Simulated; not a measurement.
# Co2C: magnetic states

This session on Co2C sets out to find which magnetic order is lowest.

Method: DFT PBE, scalar-relativistic, plane waves, PAW.

1 further run of the same task is left out (it didn't finish).

## Step 1: The system as given

Symmetry: Pnnm, No. 58, orthorhombic system. Conventional cell: a = 4.371 Å, b = 4.447 Å, c = 2.897 Å, α = 90.00°, β = 90.00°, γ = 90.00°. Around Co (site symmetry m) lie 3 C at 1.91 to 1.92 Å. C (site symmetry 2/m) is surrounded by 6 Co at 1.91 to 1.92 Å.

Structure file:

```
CELL_PARAMETERS angstrom
4.37070 0.00000 0.00000
0.00000 4.44650 0.00000
0.00000 0.00000 2.89690
ATOMIC_POSITIONS crystal
Co 0.74200 0.65300 0.00000
Co 0.24200 0.84700 0.50000
Co 0.25800 0.34700 0.00000
Co 0.75800 0.15300 0.50000
C 0.00000 0.00000 0.00000
C 0.50000 0.50000 0.50000
```

Source of the structure: the Crystallography Open Database. It is taken as it stands there.

## Step 2: The base input

Input file input.yaml:

```yaml
crystal:
  lattice:
    - [4.3707, 0.0, 0.0]
    - [0.0, 4.4465, 0.0]
    - [0.0, 0.0, 2.8969]
  atoms:
    - { symbol: Co, position: [0.742, 0.653, 0.0], spin: -0.19 }
    - { symbol: Co, position: [0.242, 0.847, 0.5], spin: 0.19 }
    - { symbol: Co, position: [0.258, 0.347, 0.0], spin: 0.19 }
    - { symbol: Co, position: [0.758, 0.153, 0.5], spin: -0.19 }
    - { symbol: C, position: [0.0, 0.0, 0.0] }
    - { symbol: C, position: [0.5, 0.5, 0.5] }
basis:
  ecutwfc: 420
kpoints:
  mp_grid: { grid: [8, 8, 12] }
hamiltonian:
  xc: pbe
scf:
  occupations: { method: gaussian, width: 0.1 }
output:
  forces: true
  stress: true
  eigenvalues: true
  populations: true
magnetization:
  spin_polarized: true
```

It was run beforehand and gave: -3500.9707 eV/atom at zero smearing, pressure -7.74 GPa, largest force 0.204 eV/Å, no gap on the mesh, site moments Co -0.21 (×2), Co +0.21 (×2) μB, in 16 SCF cycles and 64 s.

## Step 3: Relaxing from the start: no spin polarisation

Input file input.yaml:

```yaml
crystal:
  lattice:
    - [4.3707, 0.0, 0.0]
    - [0.0, 4.4465, 0.0]
    - [0.0, 0.0, 2.8969]
  atoms:
    - { symbol: Co, position: [0.742, 0.653, 0.0] }
    - { symbol: Co, position: [0.242, 0.847, 0.5] }
    - { symbol: Co, position: [0.258, 0.347, 0.0] }
    - { symbol: Co, position: [0.758, 0.153, 0.5] }
    - { symbol: C, position: [0.0, 0.0, 0.0] }
    - { symbol: C, position: [0.5, 0.5, 0.5] }
basis:
  ecutwfc: 420
kpoints:
  mp_grid: { grid: [8, 8, 12] }
hamiltonian:
  xc: pbe
scf:
  occupations: { method: gaussian, width: 0.1 }
  lower_state_search: "off"
output:
  forces: true
  stress: true
  eigenvalues: true
relax:
  adjacent_minimum: "off"
  f_tol: 0.01
  max_steps: 60
  cell: { stress_tol: 0.05 }
```

Standard output:

```text
Warning: RAYON_NUM_THREADS=2 ignored (pool sized by the plan → 2); use --threads N
Engine: dft, x86_64-unknown-linux-gnu
Pseudopotentials: kind: paw
Pseudopotential: Co, paw, valence charge 17, recommended cutoff 420 eV (normal), Co.paw
Pseudopotential: C, paw, valence charge 4, recommended cutoff 420 eV (normal), C.paw
Functional definition: PBE
  parameter kappa = 0.804
  parameter beta = 0.06672455060314922
  exchange = pbe_x(kappa = kappa, mu = beta*pi^2/3)
  correlation = pbe_c(beta = beta)
Crystal: 6 atoms, lattice volume = 56.299 Å³
Basis set: ecut = 420 eV, 1097 PW (Γ), exchange–correlation on 60×60×40 points (8 copies of the dense FFT grid, shifted against one another)
Bands: 46, of which v1, the nominal top of the filled ones, is band 38 counted from 1 (37 counted from 0)
Symmetry: 8 space group operations
Space group: Pnnm (ITA 58), of the structure as read, at distance tolerance 3.8e-5 Å
k-points: 175 of 768
Non-local potential: Co, projectors of the file, l = 0: 3, l = 1: 2, l = 2: 3, l = 3: 1
Non-local potential: C, projectors of the file, l = 0: 2, l = 1: 2, l = 2: 1
PAW form: soft (Blöchl's): semilocal exchange-correlation on the pseudo side does not see the compensation charge
PAW one-centre angular grid: Co, 590 points (default); XC on 64 Gauss nodes
PAW one-centre angular grid: C, 110 points (default); XC on 64 Gauss nodes
Initial density: superposition of atomic densities (neutral atoms: chi_scale 0, normalization atom), corrected by the library's trained network
Initial wavefunctions: pseudopotential atomic-orbital guess
Functional: x = pbe(κ = 0.804, μ = 0.2195149727645171), c = pbe(β = 0.06672455060314922)
SCF iter   1: F=—  HF=-21005.836667 eV  |F-HF|=—  |Δ(HF+E_count)|=         —  Δρ=6.99e-3  dr2=1.09e-2  ethr=1.77e-3  ⟨swp⟩=6.2  Hψ=26430  notcnv=0  defer=25
preconditioner: auto → Kerker (q_TF=auto, 2.868 Å⁻¹)  [metal: Δε(μ)=0.004 eV  Ē_g=6.408 eV  σ=0.100 eV  W_gap=0.02  n_scr=20 (ndim 8)  ℏωp=32.8 eV  f_vac=0.000  D(μ)=5.82/eV (n_scr^D=70)]
SCF iter   2: F=—  HF=-21005.836087 eV  |F-HF|=—  |Δ(HF+E_count)|=   5.80e-4  Δρ=3.18e-3  dr2=2.13e-3  ethr=1.43e-5  ⟨swp⟩=2.1  Hψ=14471  notcnv=0  defer=25
SCF iter   3: F=—  HF=-21005.835766 eV  |F-HF|=—  |Δ(HF+E_count)|=   3.21e-4  Δρ=8.98e-4  dr2=3.55e-4  ethr=2.80e-6  ⟨swp⟩=1.6  Hψ=8906  notcnv=0  defer=25
SCF iter   4: F=—  HF=-21005.835726 eV  |F-HF|=—  |Δ(HF+E_count)|=   4.01e-5  Δρ=2.51e-4  dr2=3.83e-5  ethr=4.67e-7  ⟨swp⟩=2.2  Hψ=10275  notcnv=0  defer=25
SCF iter   5: F=—  HF=-21005.835826 eV  |F-HF|=—  |Δ(HF+E_count)|=   1.00e-4  Δρ=1.07e-4  dr2=4.77e-6  ethr=5.04e-8  ⟨swp⟩=2.1  Hψ=10656  notcnv=0  defer=25
SCF iter   6: F=—  HF=-21005.835826 eV  |F-HF|=—  |Δ(HF+E_count)|=   8.23e-7  Δρ=3.10e-5  dr2=2.96e-7  ethr=6.27e-9  ⟨swp⟩=2.6  Hψ=11835  notcnv=0  defer=25
SCF iter   7: F=-21005.835826 eV  HF=-21005.835826 eV  |F-HF|=3.47e-8  |Δ(HF+E_count)|=   1.64e-8  Δρ=1.63e-5  dr2=8.97e-8  ethr=1.32e-10  ⟨swp⟩=7.5  Hψ=31822  notcnv=0
SCF 1 converged in 7 iterations: F = -21005.835826 eV  dr2 = 8.97e-8
relax step   1: F+E_penalty+E_count = -21005.83582557 eV  Δ(F+E_penalty+E_count) = +0.000e0 eV  max|allowed force component| = 1.903e-1 eV/Å  Δτ_max = 0.0000 Å  P = -8.007 GPa  Ω = 56.299 Å³  (7 SCF iters, dr2 threshold 1.00e-7 eV, accepted)
Crystal: 6 atoms, lattice volume = 55.463 Å³
Basis set: ecut = 420 eV, 1073 PW (Γ), exchange–correlation on 60×60×40 points (8 copies of the dense FFT grid, shifted against one another)
Initial density: handed on by an earlier stage of this run
Initial wavefunctions: those handed on with the density
iter 1 solved again at ethr=1.67e-5 eV; its pass at ethr=3.10e-3 eV (dr2=1.27e-2 eV) is discarded
SCF iter   1: F=—  HF=-21005.874071 eV  |F-HF|=—  |Δ(HF+E_count)|=         —  Δρ=5.08e-3  dr2=1.24e-2  ethr=1.67e-5  ⟨swp⟩=1.0  Hψ=32059  notcnv=0
preconditioner: auto → Kerker (q_TF=auto, 2.875 Å⁻¹)  [metal: Δε(μ)=0.007 eV  Ē_g=6.509 eV  σ=0.100 eV  W_gap=0.04  n_scr=20 (ndim 8)  ℏωp=33.1 eV  f_vac=0.000  D(μ)=5.77/eV (n_scr^D=70)]
SCF iter   2: F=—  HF=-21005.872557 eV  |F-HF|=—  |Δ(HF+E_count)|=   1.51e-3  Δρ=2.13e-3  dr2=2.83e-3  ethr=1.63e-5  ⟨swp⟩=1.0  Hψ=8050  notcnv=0
SCF iter   3: F=—  HF=-21005.872023 eV  |F-HF|=—  |Δ(HF+E_count)|=   5.34e-4  Δρ=4.78e-4  dr2=1.44e-4  ethr=3.72e-6  ⟨swp⟩=2.0  Hψ=9205  notcnv=0
SCF iter   4: F=—  HF=-21005.872093 eV  |F-HF|=—  |Δ(HF+E_count)|=   6.97e-5  Δρ=2.23e-4  dr2=2.10e-5  ethr=1.90e-7  ⟨swp⟩=2.0  Hψ=11511  notcnv=0
SCF iter   5: F=—  HF=-21005.872089 eV  |F-HF|=—  |Δ(HF+E_count)|=   4.64e-6  Δρ=4.06e-5  dr2=1.16e-6  ethr=2.76e-8  ⟨swp⟩=2.1  Hψ=9857  notcnv=0
SCF iter   6: F=-21005.872088 eV  HF=-21005.872088 eV  |F-HF|=6.84e-8  |Δ(HF+E_count)|=   1.37e-7  Δρ=1.85e-5  dr2=1.49e-7  ethr=7.89e-10  ⟨swp⟩=5.0  Hψ=32061  notcnv=0
SCF 2 converged in 6 iterations: F = -21005.872088 eV  dr2 = 1.49e-7
relax step   2: F+E_penalty+E_count = -21005.87208833 eV  Δ(F+E_penalty+E_count) = -3.626e-2 eV  max|allowed force component| = 1.186e-1 eV/Å  Δτ_max = 0.0034 Å  P = -4.163 GPa  Ω = 55.463 Å³  energy of the carried Pulay correction = +1.780e-3 eV  (6 SCF iters, dr2 threshold 6.00e-7 eV, accepted)
Crystal: 6 atoms, lattice volume = 54.574 Å³
Basis set: ecut = 420 eV, 1069 PW (Γ), exchange–correlation on 60×60×40 points (8 copies of the dense FFT grid, shifted against one another)
iter 1 solved again at ethr=1.87e-5 eV; its pass at ethr=3.10e-3 eV (dr2=1.42e-2 eV) is discarded
SCF iter   1: F=—  HF=-21005.889573 eV  |F-HF|=—  |Δ(HF+E_count)|=         —  Δρ=5.60e-3  dr2=1.48e-2  ethr=1.87e-5  ⟨swp⟩=1.1  Hψ=32160  notcnv=0
preconditioner: auto → Kerker (q_TF=auto, 2.883 Å⁻¹)  [metal: Δε(μ)=0.005 eV  Ē_g=6.622 eV  σ=0.100 eV  W_gap=0.03  n_scr=20 (ndim 8)  ℏωp=33.3 eV  f_vac=0.000  D(μ)=5.63/eV (n_scr^D=68)]
SCF iter   2: F=—  HF=-21005.887719 eV  |F-HF|=—  |Δ(HF+E_count)|=   1.85e-3  Δρ=2.42e-3  dr2=3.57e-3  ethr=1.87e-5  ⟨swp⟩=1.0  Hψ=8050  notcnv=0
SCF iter   3: F=—  HF=-21005.887020 eV  |F-HF|=—  |Δ(HF+E_count)|=   6.99e-4  Δρ=5.17e-4  dr2=1.71e-4  ethr=4.69e-6  ⟨swp⟩=2.0  Hψ=9219  notcnv=0
SCF iter   4: F=—  HF=-21005.887045 eV  |F-HF|=—  |Δ(HF+E_count)|=   2.49e-5  Δρ=2.75e-4  dr2=3.15e-5  ethr=2.26e-7  ⟨swp⟩=2.0  Hψ=11592  notcnv=0
SCF iter   5: F=—  HF=-21005.887039 eV  |F-HF|=—  |Δ(HF+E_count)|=   6.74e-6  Δρ=5.65e-5  dr2=1.69e-6  ethr=4.15e-8  ⟨swp⟩=2.1  Hψ=9810  notcnv=0
SCF iter   6: F=-21005.887038 eV  HF=-21005.887038 eV  |F-HF|=1.53e-7  |Δ(HF+E_count)|=   2.14e-7  Δρ=2.34e-5  dr2=2.52e-7  ethr=7.89e-10  ⟨swp⟩=5.2  Hψ=33013  notcnv=0
SCF 3 converged in 6 iterations: F = -21005.887038 eV  dr2 = 2.52e-7
relax step   3: F+E_penalty+E_count = -21005.88703821 eV  Δ(F+E_penalty+E_count) = -1.495e-2 eV  max|allowed force component| = 2.855e-2 eV/Å  Δτ_max = 0.0061 Å  P = +0.334 GPa  Ω = 54.574 Å³  energy of the carried Pulay correction = +3.699e-3 eV  (6 SCF iters, dr2 threshold 6.00e-7 eV, accepted)
[... 11 lines left out ...]
relax step   4: F+E_penalty+E_count = -21005.88722353 eV  Δ(F+E_penalty+E_count) = -1.853e-4 eV  max|allowed force component| = 1.788e-2 eV/Å  Δτ_max = 0.0054 Å  P = +0.270 GPa  Ω = 54.560 Å³  energy of the carried Pulay correction = +3.731e-3 eV  (6 SCF iters, dr2 threshold 4.35e-7 eV, accepted)
[... 12 lines left out ...]
relax step   5: F+E_penalty+E_count = -21005.88721172 eV  Δ(F+E_penalty+E_count) = +1.181e-5 eV  max|allowed force component| = 6.353e-3 eV/Å  Δτ_max = 0.0014 Å  P = -0.020 GPa  Ω = 54.628 Å³  energy of the carried Pulay correction = +3.582e-3 eV  (6 SCF iters, dr2 threshold 3.90e-7 eV, accepted)
[... 13 lines left out ...]
relax step   6: F+E_penalty+E_count = -21005.88723072 eV  Δ(F+E_penalty+E_count) = -1.900e-5 eV  max|allowed force component| = 7.606e-3 eV/Å  Δτ_max = 0.0002 Å  P = -0.003 GPa  Ω = 54.624 Å³  energy of the carried Pulay correction = +3.591e-3 eV  (6 SCF iters, dr2 threshold 3.84e-8 eV, accepted)
[... 11 lines left out ...]
relax step   7: F+E_penalty+E_count = -21005.88723700 eV  Δ(F+E_penalty+E_count) = -6.273e-6 eV  max|allowed force component| = 2.224e-4 eV/Å  Δτ_max = 0.0004 Å  P = +0.002 GPa  Ω = 54.627 Å³  energy of the carried Pulay correction = +3.585e-3 eV  (6 SCF iters, dr2 threshold 1.13e-8 eV, accepted)
[... 10 lines left out ...]
relax step   8: F+E_penalty+E_count = -21005.88415383 eV  Δ(F+E_penalty+E_count) = +3.083e-3 eV  max|allowed force component| = 3.658e-4 eV/Å  Δτ_max = 0.0000 Å  P = -0.070 GPa  Ω = 54.627 Å³  stress off target by 8.87e-2 GPa  SCF on the basis re-selected at this cell (its energy is not comparable with the rows above)  (6 SCF iters)
[... 13 lines left out ...]
relax step   9: F+E_penalty+E_count = -21005.88419127 eV  Δ(F+E_penalty+E_count) = -3.744e-5 eV  max|allowed force component| = 1.011e-4 eV/Å  Δτ_max = 0.0003 Å  P = -0.002 GPa  Ω = 54.612 Å³  energy of the carried Pulay correction = +3.309e-5 eV  (6 SCF iters, dr2 threshold 1.97e-8 eV, accepted)
iter 1 solved again at ethr=1.17e-7 eV; its pass at ethr=3.10e-3 eV (dr2=8.91e-5 eV) is discarded
SCF iter   1: F=—  HF=-21005.884090 eV  |F-HF|=—  |Δ(HF+E_count)|=         —  Δρ=3.20e-6  dr2=1.98e-9  ethr=1.17e-7  ⟨swp⟩=3.8  Hψ=48415  notcnv=0
eigensolver tolerance schedule: the retry pair's looser diagonalisation over-reported the residual by 44960.27 of it (diagonalisation noise at an unbounded share of the residual, at the tolerance the schedule requests for it); recorded, not acted on — ethr = c·dr2/N_el stays at c = 1.0e-1
SCF iter   2: F=—  HF=-21005.884164 eV  |F-HF|=—  |Δ(HF+E_count)|=   7.40e-5  Δρ=1.49e-6  dr2=2.39e-10  ethr=2.61e-12  ⟨swp⟩=3.9  Hψ=22706  notcnv=0
SCF iter   3: F=—  HF=-21005.884164 eV  |F-HF|=—  |Δ(HF+E_count)|=  2.55e-11  Δρ=7.70e-7  dr2=8.04e-11  ethr=1.00e-12  ⟨swp⟩=1.0  Hψ=8050  notcnv=0
iter 4 did not close the SCF: its close was put off for the readings that it lacked (scf_convergence_deferred on its scf_iter line)
SCF iter   4: F=-21005.884164 eV  HF=-21005.884164 eV  |F-HF|=0.00e0  |Δ(HF+E_count)|=  1.46e-11  Δρ=1.25e-7  dr2=5.95e-12  ethr=1.00e-12  ⟨swp⟩=1.0  Hψ=8050  notcnv=0
iter 5 did not close the SCF: its close was put off for the readings that it lacked (scf_convergence_deferred on its scf_iter line)
SCF iter   5: F=-21005.884164 eV  HF=-21005.884164 eV  |F-HF|=7.28e-12  |Δ(HF+E_count)|=  7.28e-12  Δρ=6.91e-8  dr2=1.92e-12  ethr=1.00e-12  ⟨swp⟩=1.0  Hψ=8050  notcnv=0
iter 6 did not close the SCF: its close was put off for the readings that it lacked (scf_convergence_deferred on its scf_iter line)
SCF iter   6: F=-21005.884164 eV  HF=-21005.884164 eV  |F-HF|=3.64e-12  |Δ(HF+E_count)|=  7.28e-12  Δρ=3.89e-8  dr2=4.55e-13  ethr=1.00e-12  ⟨swp⟩=1.0  Hψ=8050  notcnv=0
iter 7 did not close the SCF: its close was put off for the readings that it lacked (scf_convergence_deferred on its scf_iter line)
SCF iter   7: F=-21005.884164 eV  HF=-21005.884164 eV  |F-HF|=7.28e-12  |Δ(HF+E_count)|=    0.00e0  Δρ=1.69e-8  dr2=4.69e-14  ethr=1.00e-12  ⟨swp⟩=1.0  Hψ=8050  notcnv=0
SCF iter   8: F=-21005.884164 eV  HF=-21005.884164 eV  |F-HF|=3.64e-12  |Δ(HF+E_count)|=  3.64e-12  Δρ=3.19e-9  dr2=1.99e-15  ethr=1.00e-12  ⟨swp⟩=1.4  Hψ=17172  notcnv=0
SCF 10 converged in 8 iterations: F = -21005.884164 eV  dr2 = 1.99e-15
relax step  10: F+E_penalty+E_count = -21005.88416362 eV  Δ(F+E_penalty+E_count) = +2.765e-5 eV  max|allowed force component| = 1.007e-4 eV/Å  Δτ_max = 0.0000 Å  P = -0.002 GPa  Ω = 54.612 Å³  stress off target by 5.84e-3 GPa  SCF on the basis re-selected at this cell (its energy is not comparable with the rows above)  (8 SCF iters)
basis re-selected at this cell: Δ(F+E_penalty+E_count) = +2.765e-5 eV, ΔP = -0.001 GPa vs the last step (what re-selecting the basis moved, of the pressure what is left beyond the Pulay correction that the steps carried, after the strain that the cell walked since its last selection, with what the two solves' SCF thresholds leave and, on support functions, any second-order correction that the steps lacked; it is no measure of the basis error at this ecutwfc). This SCF's stress stands 5.84e-3 GPa from its target on what of the cell is left free (relax.cell.stress_tol is 5.00e-2 GPa) and its largest allowed force component is 1.01e-4 eV/Å (relax.f_tol is 1.00e-2 eV/Å): within both
SCF converged after 8 iterations
Free energy (F): -21005.884164 eV
Harris-Foulkes:  -21005.884164 eV  (|F-HF|=3.64e-12)
Internal energy: -21005.856381 eV  (E = F + TS)
E sigma→0 (E₀):  -21005.870272 eV
Entropy (-TS):   -0.027782 eV (-4.630 meV/atom)
Fermi energy:    17.566286 eV
--- Per-component energies (eV) ---
  E_band       = -981.772500
  E_kinetic    = 1998.971056
  E_local      = -12199.441141  (includes V_loc(G=0)·N_el)
  E_nonlocal   = 1877.200600
  E_hartree    = 5128.334594
  E_xc         = -733.956729
  E_vxc        = -942.621215  (∫ρ·V_xc dr)
  E_paw        = -6261.290636  (= ΣΔE_a)
  E_vpaw       = -1972.551329  (= ΣTr[D̂ρ^β])
  E_aug_tail   = 0.000338  (compensation charges beyond the density's cutoff)
  E_ewald      = -10815.674464
  E_smearing   = -0.027782  (= −TS)
  E_closure    = 0.000000  (closes the sum)
  Σ components = -21005.884164   (vs F -21005.884164, Δ=0.00e0)
--- Forces (eV/Å), atoms counted from 1 ---
  atom   1  Co     0.00010070     0.00006578     0.00000000
  atom   2  Co     0.00010070    -0.00006578     0.00000000
  atom   3  Co    -0.00010070    -0.00006578     0.00000000
  atom   4  Co    -0.00010070     0.00006578     0.00000000
  atom   5  C      0.00000000     0.00000000     0.00000000
  atom   6  C      0.00000000     0.00000000     0.00000000
  max |Σ_I F_I| component: 2.60e-18 eV/Å
--- Stress (GPa, compression-positive) ---
        0.000041       0.000000       0.000000
        0.000000      -0.005838       0.000000
        0.000000       0.000000      -0.000780
  P = ⅓ Tr σ = -0.0022 GPa (-0.022 kbar)
--- Band table (eV; the first three rows and the last of 175) ---
  k-point 0: bands = ["-77.3887", "-77.3628", "-77.3579", "-77.3525", "-41.0664", "-40.9428", "-40.9338", "-40.8830", "-40.7377", "-40.6937", "-40.6682", "-40.6596", "-40.4516", "-40.3608", "-40.3376", "-40.3248", "3.3429", "6.0093", "10.4868", "11.0574", "11.9065", "12.4673", "13.0170", "13.5182", "14.1042", "14.2613", "15.2937", "15.5550", "15.5884", "15.8210", "16.0423", "16.1531", "16.2302", "16.3297", "16.9837", "17.1665", "17.5496", "17.6131", "18.2697", "18.9436", "19.0855", "19.2984", "20.2126", "20.7633", "22.8052", "23.2025"]
  k-point 1: bands = ["-77.3880", "-77.3624", "-77.3582", "-77.3525", "-41.0640", "-40.9412", "-40.9358", "-40.8834", "-40.7391", "-40.6960", "-40.6714", "-40.6637", "-40.4494", "-40.3602", "-40.3393", "-40.3255", "3.4389", "6.0319", "10.5909", "11.1500", "11.7983", "12.4898", "13.0151", "13.5858", "13.7859", "14.4082", "15.2196", "15.4635", "15.6924", "15.8269", "16.0122", "16.0923", "16.2571", "16.3626", "17.0376", "17.1130", "17.5150", "17.5183", "18.3733", "19.0246", "19.1311", "19.2705", "20.2688", "20.8047", "22.6822", "23.1342"]
  k-point 2: bands = ["-77.3859", "-77.3614", "-77.3593", "-77.3525", "-41.0568", "-40.9418", "-40.9367", "-40.8849", "-40.7426", "-40.7023", "-40.6801", "-40.6752", "-40.4431", "-40.3586", "-40.3444", "-40.3276", "3.7185", "6.0898", "10.8896", "11.4096", "11.5234", "12.5508", "13.0094", "13.2047", "13.7634", "14.5632", "15.0307", "15.3389", "15.6935", "15.6974", "15.8570", "16.2280", "16.4272", "16.4529", "17.0082", "17.1229", "17.3693", "17.4536", "18.5335", "18.7082", "19.2170", "19.7835", "20.4018", "20.8830", "22.0440", "23.3321"]
  k-point 174: bands = ["-77.3655", "-77.3655", "-77.3597", "-77.3597", "-41.0116", "-41.0116", "-40.9044", "-40.9044", "-40.7339", "-40.7339", "-40.7211", "-40.7211", "-40.3853", "-40.3853", "-40.3411", "-40.3411", "5.8677", "5.8677", "11.1327", "11.1327", "11.7930", "11.7930", "12.9548", "12.9548", "14.4480", "14.4480", "14.7036", "14.7036", "16.0611", "16.0611", "16.3459", "16.3459", "16.7457", "16.7457", "16.9786", "16.9786", "17.2100", "17.2100", "17.7590", "17.7590", "19.2761", "19.2761", "19.5111", "19.5111", "24.7742", "24.7742"]
--- Relaxed structure (8 steps of the walk, 8 accepted, 2 SCFs on fresh bases) ---
  F+E_penalty+E_count = -21005.88416362 eV   max|allowed force component| = 1.007e-4 eV/Å   (the final SCF, on the basis selected at the relaxed cell)
  cell:  # Å, volume = 54.6117 Å³
    - [4.358652113539597, 0.0, 0.0]
    - [0.0, 4.363556097440499, 0.0]
    - [0.0, 0.0, 2.8713962095854275]
  atoms:
    - { symbol: Co, position: [0.7416423443882386, 0.6498356029485204, 0.0] }
    - { symbol: Co, position: [0.24164234438823848, 0.8501643970514798, 0.5] }
    - { symbol: Co, position: [0.25835765561176144, 0.3501643970514797, 0.0] }
    - { symbol: Co, position: [0.7583576556117613, 0.14983560294852027, 0.5] }
    - { symbol: C, position: [-3.307485978555698e-20, 3.352699847447585e-20, 0.0] }
    - { symbol: C, position: [0.5, 0.5, 0.5] }
```

Run time: 76 s. Hardware: 2 threads of an x86-64 CPU, shared host; peak memory 0.73 GiB.

Relaxation path:

| step | E - E(step 1) (eV/cell) | largest force component (eV/Å) | pressure (GPa) | volume (Å³) |
| --- | --- | --- | --- | --- |
| 1 | 0.0000 | 0.1903 | -8.01 | 56.30 |
| 2 | -0.0363 | 0.1186 | -4.16 | 55.46 |
| 3 | -0.0512 | 0.0285 | 0.33 | 54.57 |
| 4 | -0.0514 | 0.0179 | 0.27 | 54.56 |
| 5 | -0.0514 | 0.0064 | -0.02 | 54.63 |
| 6 | -0.0514 | 0.0076 | 0.00 | 54.62 |
| 7 | -0.0514 | 0.0002 | 0.00 | 54.63 |
| 8 | -0.0483 | 0.0004 | -0.07 | 54.63 |
| 9 | -0.0484 | 0.0001 | 0.00 | 54.61 |
| 10 | -0.0483 | 0.0001 | 0.00 | 54.61 |

Step 1 is the start. Steps 8, 10 each repeat the geometry before them on a plane-wave basis chosen anew, so the energy can jump there without any move.

|  | before | after | change |
| --- | --- | --- | --- |
| a (Å) | 4.371 | 4.359 | -0.3 % |
| b (Å) | 4.447 | 4.364 | -1.9 % |
| c (Å) | 2.897 | 2.871 | -0.9 % |
| volume (Å³/atom) | 9.38 | 9.10 | -3.0 % |
| shortest distance (Å) | 1.911 | 1.897 | -0.7 % |
| space group (0.01 Å) | Pnnm | Pnnm | same |

The run keeps the 8 symmetry operations of the start, so it could not have lowered the symmetry.

Read-out: -3500.9784 eV/atom at zero smearing, volume 9.10 Å³/atom and no gap on the mesh.

(Continued in part 2 of 2.)
